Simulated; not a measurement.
# TiMo: what a guessed cell relaxes into, part 2 of 2

The task: take a trial cell of TiMo to zero force and stress.

DFT PBE, scalar-relativistic, plane waves, PAW. Earlier steps stand in the parts before.

## 5. Full relaxation

The end of the coarse run is made exact in the group found at a tolerance of 0.06 Å and reduced to its primitive cell.

input.yaml

```yaml
crystal:
  lattice:
    - [0.0, 2.5934012322, 2.5934012322]
    - [2.5934012322, 0.0, 2.5934012322]
    - [2.5934012322, 2.5934012322, 0.0]
  atoms:
    - { symbol: Ti, position: [0.5, 0.5, 0.5] }
    - { symbol: Mo, position: [0.0, 0.0, 0.0] }
basis:
  ecutwfc: 420
kpoints:
  mp_grid: { grid: [18, 18, 18] }
hamiltonian:
  xc: pbe
scf:
  occupations: { method: gaussian, width: 0.1 }
output:
  forces: true
  stress: true
  eigenvalues: true
  write_density: true
  write_potential: true
  elf: true
  volumetric_format: npy
relax:
  adjacent_minimum: "off"
  f_tol: 0.01
  max_steps: 80
  cell: { stress_tol: 0.05 }
```

On the command line:

```console
$ dft run input.yaml --threads 1 --pin off --max-ram 2560MiB --backend cpu --events-out ev --progress --plain --runs-dir out
```

Output:

```text
Warning: RAYON_NUM_THREADS=1 ignored (pool sized by the plan → 1); use --threads N
Engine: dft, x86_64-unknown-linux-gnu
Pseudopotentials: kind: paw
Pseudopotential: Ti, paw, valence charge 12, recommended cutoff 420 eV (normal), Ti.paw
Pseudopotential: Mo, paw, valence charge 14, recommended cutoff 420 eV (normal), Mo.paw
Functional definition: PBE
  parameter kappa = 0.804
  parameter beta = 0.06672455060314922
  exchange = pbe_x(kappa = kappa, mu = beta*pi^2/3)
  correlation = pbe_c(beta = beta)
Crystal: 2 atoms, lattice volume = 34.885 Å³
Basis set: ecut = 420 eV, 701 PW (Γ), exchange–correlation on 50×50×50 points (8 copies of the dense FFT grid, shifted against one another)
Bands: 17, of which v1, the nominal top of the filled ones, is band 13 counted from 1 (12 counted from 0)
Symmetry: 48 space group operations
Space group: Fm-3m (ITA 225), of the structure as read, at distance tolerance 3.3e-5 Å
k-points: 195 of 5832
Non-local potential: Ti, projectors of the file, l = 0: 3, l = 1: 2, l = 2: 3, l = 3: 1
Non-local potential: Mo, projectors of the file, l = 0: 3, l = 1: 2, l = 2: 2, l = 3: 1
PAW form: soft (Blöchl's): semilocal exchange-correlation on the pseudo side does not see the compensation charge
PAW one-centre angular grid: Ti, 590 points (default); XC on 64 Gauss nodes
PAW one-centre angular grid: Mo, 590 points (default); XC on 64 Gauss nodes
Initial density: superposition of atomic densities (neutral atoms: chi_scale 0, normalization atom), corrected by the library's trained network
Initial wavefunctions: pseudopotential atomic-orbital guess
Functional: x = pbe(κ = 0.804, μ = 0.2195149727645171), c = pbe(β = 0.06672455060314922)
SCF iter   1: F=—  HF=-7454.031543 eV  |F-HF|=—  |Δ(HF+E_count)|=         —  Δρ=5.80e-3  dr2=7.64e-3  ethr=1.77e-3  ⟨swp⟩=4.7  Hψ=13779  notcnv=0
preconditioner: auto → Kerker (q_TF=auto, 2.598 Å⁻¹)  [metal: Δε(μ)=0.011 eV  Ē_g=3.656 eV  σ=0.100 eV  W_gap=0.06  n_scr=14 (ndim 8)  ℏωp=19.9 eV  f_vac=0.000  D(μ)=2.43/eV (n_scr^D=26)]
SCF iter   2: F=—  HF=-7454.031430 eV  |F-HF|=—  |Δ(HF+E_count)|=   1.13e-4  Δρ=3.30e-3  dr2=2.46e-3  ethr=2.94e-5  ⟨swp⟩=1.9  Hψ=5263  notcnv=0
SCF iter   3: F=—  HF=-7454.030999 eV  |F-HF|=—  |Δ(HF+E_count)|=   4.31e-4  Δρ=3.96e-4  dr2=5.49e-5  ethr=9.47e-6  ⟨swp⟩=2.0  Hψ=4209  notcnv=0
SCF iter   4: F=—  HF=-7454.030988 eV  |F-HF|=—  |Δ(HF+E_count)|=   1.03e-5  Δρ=1.15e-4  dr2=4.29e-6  ethr=2.11e-7  ⟨swp⟩=2.1  Hψ=4016  notcnv=0
SCF iter   5: F=—  HF=-7454.030988 eV  |F-HF|=—  |Δ(HF+E_count)|=   2.30e-7  Δρ=3.32e-5  dr2=3.05e-7  ethr=1.65e-8  ⟨swp⟩=2.3  Hψ=4230  notcnv=0
SCF iter   6: F=-7454.030988 eV  HF=-7454.030988 eV  |F-HF|=9.82e-9  |Δ(HF+E_count)|=   4.42e-8  Δρ=7.42e-6  dr2=1.98e-8  ethr=3.85e-10  ⟨swp⟩=7.3  Hψ=18277  notcnv=0
SCF 1 converged in 6 iterations: F = -7454.030988 eV  dr2 = 1.98e-8
relax step   1: F+E_penalty+E_count = -7454.03098803 eV  Δ(F+E_penalty+E_count) = +0.000e0 eV  max|allowed force component| = 2.702e-29 eV/Å  Δτ_max = 0.0000 Å  P = +0.244 GPa  Ω = 34.885 Å³  (6 SCF iters, dr2 threshold 1.00e-7 eV, accepted)
Crystal: 2 atoms, lattice volume = 34.975 Å³
Initial density: handed on by an earlier stage of this run
Initial wavefunctions: those handed on with the density
iter 1 solved again at ethr=4.99e-7 eV; its pass at ethr=3.10e-3 eV (dr2=1.30e-4 eV) is discarded
SCF iter   1: F=—  HF=-7454.031027 eV  |F-HF|=—  |Δ(HF+E_count)|=         —  Δρ=4.52e-4  dr2=1.24e-4  ethr=4.99e-7  ⟨swp⟩=2.0  Hψ=18389  notcnv=0
preconditioner: auto → Kerker (q_TF=auto, 2.597 Å⁻¹)  [metal: Δε(μ)=0.011 eV  Ē_g=3.656 eV  σ=0.100 eV  W_gap=0.06  n_scr=14 (ndim 8)  ℏωp=19.9 eV  f_vac=0.000  D(μ)=2.44/eV (n_scr^D=26)]
SCF iter   2: F=—  HF=-7454.031014 eV  |F-HF|=—  |Δ(HF+E_count)|=   1.25e-5  Δρ=2.09e-4  dr2=2.78e-5  ethr=4.76e-7  ⟨swp⟩=1.0  Hψ=3318  notcnv=0
SCF iter   3: F=—  HF=-7454.031012 eV  |F-HF|=—  |Δ(HF+E_count)|=   2.66e-6  Δρ=2.38e-5  dr2=2.04e-7  ethr=1.07e-7  ⟨swp⟩=1.9  Hψ=3814  notcnv=0
iter 4 did not close the SCF: its close was put off for the readings that it lacked (scf_convergence_deferred on its scf_iter line)
SCF iter   4: F=-7454.031012 eV  HF=-7454.031012 eV  |F-HF|=6.42e-10  |Δ(HF+E_count)|=   3.31e-9  Δρ=4.71e-6  dr2=4.64e-9  ethr=7.86e-10  ⟨swp⟩=2.2  Hψ=4468  notcnv=0
iter 5 did not close the SCF: its close was put off for the readings that it lacked (scf_convergence_deferred on its scf_iter line)
SCF iter   5: F=-7454.031012 eV  HF=-7454.031012 eV  |F-HF|=1.43e-10  |Δ(HF+E_count)|=  5.32e-10  Δρ=1.19e-6  dr2=4.70e-10  ethr=1.79e-11  ⟨swp⟩=2.0  Hψ=4968  notcnv=0
SCF iter   6: F=-7454.031012 eV  HF=-7454.031012 eV  |F-HF|=2.73e-12  |Δ(HF+E_count)|=  7.82e-11  Δρ=1.99e-7  dr2=1.38e-11  ethr=1.81e-12  ⟨swp⟩=4.0  Hψ=14842  notcnv=0
SCF 2 converged in 6 iterations: F = -7454.031012 eV  dr2 = 1.38e-11
relax step   2: F+E_penalty+E_count = -7454.03101158 eV  Δ(F+E_penalty+E_count) = -2.355e-5 eV  max|allowed force component| = 7.205e-29 eV/Å  Δτ_max = 0.0000 Å  P = -0.096 GPa  Ω = 34.975 Å³  energy of the carried Pulay correction = -1.809e-5 eV  (6 SCF iters, dr2 threshold 1.49e-7 eV, accepted)
Crystal: 2 atoms, lattice volume = 34.950 Å³
iter 1 solved again at ethr=4.02e-8 eV; its pass at ethr=3.10e-3 eV (dr2=1.05e-5 eV) is discarded
SCF iter   1: F=—  HF=-7454.031029 eV  |F-HF|=—  |Δ(HF+E_count)|=         —  Δρ=1.28e-4  dr2=9.98e-6  ethr=4.02e-8  ⟨swp⟩=2.0  Hψ=18397  notcnv=0
preconditioner: auto → Kerker (q_TF=auto, 2.597 Å⁻¹)  [metal: Δε(μ)=0.013 eV  Ē_g=3.658 eV  σ=0.100 eV  W_gap=0.07  n_scr=14 (ndim 8)  ℏωp=19.9 eV  f_vac=0.000  D(μ)=2.44/eV (n_scr^D=26)]
SCF iter   2: F=—  HF=-7454.031025 eV  |F-HF|=—  |Δ(HF+E_count)|=   4.14e-6  Δρ=5.94e-5  dr2=2.24e-6  ethr=3.84e-8  ⟨swp⟩=1.0  Hψ=3318  notcnv=0
iter 3 did not close the SCF: its close was put off for the readings that it lacked (scf_convergence_deferred on its scf_iter line)
SCF iter   3: F=-7454.031024 eV  HF=-7454.031024 eV  |F-HF|=7.97e-9  |Δ(HF+E_count)|=   2.16e-7  Δρ=6.71e-6  dr2=1.65e-8  ethr=8.63e-9  ⟨swp⟩=1.9  Hψ=3815  notcnv=0
iter 4 did not close the SCF: its close was put off for the readings that it lacked (scf_convergence_deferred on its scf_iter line)
SCF iter   4: F=-7454.031024 eV  HF=-7454.031024 eV  |F-HF|=5.91e-11  |Δ(HF+E_count)|=  1.43e-10  Δρ=1.33e-6  dr2=3.74e-10  ethr=6.34e-11  ⟨swp⟩=2.2  Hψ=4482  notcnv=0
iter 5 did not close the SCF: its close was put off for the readings that it lacked (scf_convergence_deferred on its scf_iter line)
SCF iter   5: F=-7454.031024 eV  HF=-7454.031024 eV  |F-HF|=1.00e-11  |Δ(HF+E_count)|=  3.46e-11  Δρ=3.42e-7  dr2=3.79e-11  ethr=1.44e-12  ⟨swp⟩=2.0  Hψ=4943  notcnv=0
SCF iter   6: F=-7454.031024 eV  HF=-7454.031024 eV  |F-HF|=9.09e-13  |Δ(HF+E_count)|=  5.46e-12  Δρ=5.65e-8  dr2=1.11e-12  ethr=1.00e-12  ⟨swp⟩=3.8  Hψ=12894  notcnv=0
SCF 3 converged in 6 iterations: F = -7454.031024 eV  dr2 = 1.11e-12
relax step   3: F+E_penalty+E_count = -7454.03102431 eV  Δ(F+E_penalty+E_count) = -1.273e-5 eV  max|allowed force component| = 8.390e-30 eV/Å  Δτ_max = 0.0000 Å  P = -0.000 GPa  Ω = 34.950 Å³  energy of the carried Pulay correction = -1.300e-5 eV  (6 SCF iters, accepted)
Initial wavefunctions: pseudopotential atomic-orbital guess (no wavefunctions were taken with the density)
iter 1 solved again at ethr=1.31e-8 eV; its pass at ethr=3.10e-3 eV (dr2=3.42e-6 eV) is discarded
SCF iter   1: F=—  HF=-7454.031039 eV  |F-HF|=—  |Δ(HF+E_count)|=         —  Δρ=2.82e-6  dr2=4.61e-10  ethr=1.31e-8  ⟨swp⟩=3.2  Hψ=24127  notcnv=0
SCF iter   2: F=—  HF=-7454.031035 eV  |F-HF|=—  |Δ(HF+E_count)|=   3.20e-6  Δρ=1.40e-6  dr2=1.27e-10  ethr=1.77e-12  ⟨swp⟩=2.9  Hψ=6493  notcnv=0
iter 3 did not close the SCF: its close was put off for the readings that it lacked (scf_convergence_deferred on its scf_iter line)
SCF iter   3: F=-7454.031035 eV  HF=-7454.031035 eV  |F-HF|=5.46e-12  |Δ(HF+E_count)|=  5.73e-11  Δρ=4.90e-7  dr2=1.34e-11  ethr=1.00e-12  ⟨swp⟩=1.0  Hψ=3315  notcnv=0
iter 4 did not close the SCF: its close was put off for the readings that it lacked (scf_convergence_deferred on its scf_iter line)
SCF iter   4: F=-7454.031035 eV  HF=-7454.031035 eV  |F-HF|=0.00e0  |Δ(HF+E_count)|=  9.09e-12  Δρ=2.72e-8  dr2=1.10e-13  ethr=1.00e-12  ⟨swp⟩=1.0  Hψ=3315  notcnv=0
iter 5 did not close the SCF: its close was put off for the readings that it lacked (scf_convergence_deferred on its scf_iter line)
SCF iter   5: F=-7454.031035 eV  HF=-7454.031035 eV  |F-HF|=1.82e-12  |Δ(HF+E_count)|=  1.82e-12  Δρ=6.96e-9  dr2=7.69e-15  ethr=1.00e-12  ⟨swp⟩=1.0  Hψ=3315  notcnv=0
iter 6 did not close the SCF: its close was put off for the readings that it lacked (scf_convergence_deferred on its scf_iter line)
SCF iter   6: F=-7454.031035 eV  HF=-7454.031035 eV  |F-HF|=9.09e-13  |Δ(HF+E_count)|=  9.09e-13  Δρ=2.13e-9  dr2=1.78e-15  ethr=1.00e-12  ⟨swp⟩=1.0  Hψ=3315  notcnv=0
SCF iter   7: F=-7454.031035 eV  HF=-7454.031035 eV  |F-HF|=0.00e0  |Δ(HF+E_count)|=  9.09e-13  Δρ=7.62e-10  dr2=2.93e-16  ethr=1.00e-12  ⟨swp⟩=1.9  Hψ=8349  notcnv=0
SCF 4 converged in 7 iterations: F = -7454.031035 eV  dr2 = 2.93e-16
relax step   4: F+E_penalty+E_count = -7454.03103532 eV  Δ(F+E_penalty+E_count) = -1.101e-5 eV  max|allowed force component| = 1.952e-29 eV/Å  Δτ_max = 0.0000 Å  P = -0.001 GPa  Ω = 34.950 Å³  stress off target by 5.42e-4 GPa  SCF on the basis re-selected at this cell (its energy is not comparable with the rows above)  (7 SCF iters)
basis re-selected at this cell: Δ(F+E_penalty+E_count) = -1.101e-5 eV, ΔP = -0.000 GPa vs the last step (what re-selecting the basis moved, of the pressure what is left beyond the Pulay correction that the steps carried, after the strain that the cell walked since its last selection, with what the two solves' SCF thresholds leave and, on support functions, any second-order correction that the steps lacked; it is no measure of the basis error at this ecutwfc). This SCF's stress stands 5.42e-4 GPa from its target on what of the cell is left free (relax.cell.stress_tol is 5.00e-2 GPa) and its largest allowed force component is 1.95e-29 eV/Å (relax.f_tol is 1.00e-2 eV/Å): within both
SCF converged after 7 iterations
Free energy (F): -7454.031035 eV
Harris-Foulkes:  -7454.031035 eV  (|F-HF|=0.00e0)
Internal energy: -7454.018845 eV  (E = F + TS)
E sigma→0 (E₀):  -7454.024940 eV
Entropy (-TS):   -0.012190 eV (-6.095 meV/atom)
Fermi energy:    15.542874 eV
--- Per-component energies (eV) ---
  E_band       = -251.730738
  E_kinetic    = 716.597453
  E_local      = -1792.526631  (includes V_loc(G=0)·N_el)
  E_nonlocal   = 154.831020
  E_hartree    = 668.530739
  E_xc         = -280.366841
  E_vxc        = -350.180244  (∫ρ·V_xc dr)
  E_paw        = -4250.635286  (= ΣΔE_a)
  E_vpaw       = -317.513986  (= ΣTr[D̂ρ^β])
  E_aug_tail   = 0.000171  (compensation charges beyond the density's cutoff)
  E_ewald      = -2670.449470
  E_smearing   = -0.012190  (= −TS)
  E_closure    = -0.000000  (closes the sum)
  Σ components = -7454.031035   (vs F -7454.031035, Δ=0.00e0)
--- Forces (eV/Å), atoms counted from 1 ---
  atom   1  Ti     0.00000000    -0.00000000    -0.00000000
  atom   2  Mo    -0.00000000     0.00000000     0.00000000
  max |Σ_I F_I| component: 3.67e-29 eV/Å
--- Stress (GPa, compression-positive) ---
       -0.000542       0.000000       0.000000
       -0.000000      -0.000542       0.000000
        0.000000       0.000000      -0.000542
  P = ⅓ Tr σ = -0.0005 GPa (-0.005 kbar)
--- Band table (eV; the first three rows and the last of 195) ---
  k-point 0: bands = ["-44.7871", "-40.8704", "-18.9818", "-18.9818", "-18.9818", "-17.0623", "-17.0623", "-17.0623", "9.5953", "12.9385", "12.9385", "13.1512", "13.1512", "13.1512", "19.6670", "19.6670", "19.6670"]
  k-point 1: bands = ["-44.7865", "-40.8708", "-18.9815", "-18.9797", "-18.9797", "-17.0677", "-17.0663", "-17.0663", "9.6632", "12.9770", "12.9770", "13.1416", "13.1940", "13.1940", "19.6087", "19.6256", "19.6256"]
  k-point 2: bands = ["-44.7847", "-40.8721", "-18.9805", "-18.9736", "-18.9736", "-17.0831", "-17.0777", "-17.0777", "9.8636", "13.0901", "13.0901", "13.1177", "13.3229", "13.3229", "19.4412", "19.5012", "19.5012"]
  k-point 194: bands = ["-44.7636", "-40.8816", "-19.1608", "-19.1378", "-18.9282", "-17.2016", "-16.9933", "-16.9840", "12.6980", "13.2854", "13.4623", "14.3786", "15.4482", "16.9028", "16.9705", "17.7747", "18.5388"]
--- Relaxed structure (3 steps of the walk, 3 accepted, 1 SCFs on fresh bases) ---
  F+E_penalty+E_count = -7454.03103532 eV   max|allowed force component| = 1.952e-29 eV/Å   (the final SCF, on the basis selected at the relaxed cell)
  cell:  # Å, volume = 34.9500 Å³
    - [-1.9107645123358455e-34, 2.5950093943659005, 2.5950093943659005]
    - [2.5950093943659005, -2.0126719529937577e-33, 2.5950093943659005]
    - [2.5950093943659005, 2.5950093943659005, -1.1337202773192687e-33]
  atoms:
    - { symbol: Ti, position: [0.5, 0.5, 0.5] }
    - { symbol: Mo, position: [5.801773941970012e-37, -6.2852551036894505e-37, -9.669623236386859e-37] }
```

It took 27 s on 1 thread of Intel Xeon at 2.70GHz, shared host; peak memory 0.45 GiB.

Step by step:

| step | energy from step 1 (eV/cell) | largest force component (eV/Å) | pressure (GPa) | volume (Å³) |
| --- | --- | --- | --- | --- |
| 1 | 0.0000 | 0.0000 | 0.24 | 34.89 |
| 2 | 0.0000 | 0.0000 | -0.10 | 34.98 |
| 3 | 0.0000 | 0.0000 | 0.00 | 34.95 |
| 4 | 0.0000 | 0.0000 | 0.00 | 34.95 |

Step 1 is the start. Step 4 repeats the geometry before it on a plane-wave basis chosen anew for that cell, so its energy need not be comparable with the rows above.

Lengths and angles in the start's conventional setting:

|  | before | after | change |
| --- | --- | --- | --- |
| a (Å) | 5.187 | 5.190 | +0.1 % |
| b (Å) | 5.187 | 5.190 | +0.1 % |
| c (Å) | 5.187 | 5.190 | +0.1 % |
| volume (Å³/atom) | 17.44 | 17.47 | +0.2 % |
| shortest distance (Å) | 2.593 | 2.595 | +0.1 % |
| space group (0.01 Å) | Fm-3m | Fm-3m | same |

The run keeps the 48 symmetry operations of the start, so it could not have lowered the symmetry.

Axes a, b and c in the maps are those of this run's conventional cell (a, b, c = 5.190, 5.190, 5.190 Å).

Density in a lattice plane of the grid's cell (edges 5.19 and 5.19 Å, at 0.000 of the third edge), which holds Ti and Mo.

Ten even steps from ' ' (0.18 e/Å³) to '@' (10.06 e/Å³):
```
****==::..        ::++##%%##++::        ..::==**
====::..            ::==++==::            ..::==
::..                  ......                  ..
                                                
                                                
                                                
....                  ..::..                  ..
++==::            ..::======::..            ::==
%%##++::        ..::==******==::..        ::++##
@@@@**::        ..--++******++--..        ::**@@
%%##++::        ..::==******==::..        ::++##
++==::            ..::======::..            ::==
....                  ..::..                  ..
                                                
                                                
                                                
::..                  ......                  ..
====::..            ::==++==::            ..::==
****==::..        ::++##%%##++::        ..::==**
****++--..        ::**@@@@@@**::        ..--++**
```
Columns run along the first of these edges and rows up along the second, over one cell in 24 and 20 even steps from the bottom left corner. Atoms in the plane (fractional): Ti at (0.00, 0.50), Ti at (0.50, 1.00), Mo at (0.00, 0.00), Mo at (0.50, 0.50).

ELF in the same plane.

Ten even steps from ' ' (0.02) to '@' (0.76):
```
**%%@@@@**==--::--####==::==####--::--==**@@@@%%
@@@@%%**==----::::==**%%%%%%**==::::----==**%%@@
@@%%++--::--==--....--++**++--....--==--::--++%%
++++------==++==--::::::::::::::--==++==------++
--------==++**++==--------------==++**++==------
::::::::--==++==------++++++------==++==--::::::
**++--....--==--::--++%%@@%%++--::--==--....--++
%%%%**==::::----==**%%@@@@@@%%**==----::::==**%%
::==####--::--==**@@@@%%**%%@@@@**==--::--####==
  ..##%%++::--++%%@@@@**--**@@@@%%++--::++%%##..
::==####--::--==**@@@@%%**%%@@@@**==--::--####==
%%%%**==::::----==**%%@@@@@@%%**==----::::==**%%
**++--....--==--::--++%%@@%%++--::--==--....--++
::::::::--==++==------++++++------==++==--::::::
--------==++**++==--------------==++**++==------
++++------==++==--::::::::::::::--==++==------++
@@%%++--::--==--....--++**++--....--==--::--++%%
@@@@%%**==----::::==**%%%%%%**==::::----==**%%@@
**%%@@@@**==--::--####==::==####--::--==**@@@@%%
--**@@@@%%++--::++%%##..  ..##%%++::--++%%@@@@**
```
Columns run along the first of these edges and rows up along the second, over one cell in 24 and 20 even steps from the bottom left corner. Atoms in the plane (fractional): Ti at (0.00, 0.50), Ti at (0.50, 1.00), Mo at (0.00, 0.00), Mo at (0.50, 0.50).

Both are smooth fields of the valence electrons: close to the nuclei they are not physical.

Maxima of ELF outside the ion cores: 0.49 between the atoms, 1.7 Å from Ti.

## 6. Summary of results

This closing draws on all 2 parts. Changes of volume or cell count from the first structure of part 1.

| quantity | value |
| --- | --- |
| symmetry at the end (tolerance 0.05 Å) | space group Fm-3m (No. 225) |
| conventional cell | a = 5.190 Å, b = 5.190 Å, c = 5.190 Å, α = 90.00°, β = 90.00°, γ = 90.00° |
| volume | 17.47 Å³/atom |
| energy over the elements | +0.83 eV/atom |
| gap on the mesh | none (metal) |

**Reading.** The space group Fm-3m (No. 225) is kept, and the volume per atom shrinks by 6.7 % from the first guess. With a positive formation energy it can't be a ground state. No finished test with a distortion of lower symmetry is shown, so the end may be a saddle point. Other magnetic orders were not searched.
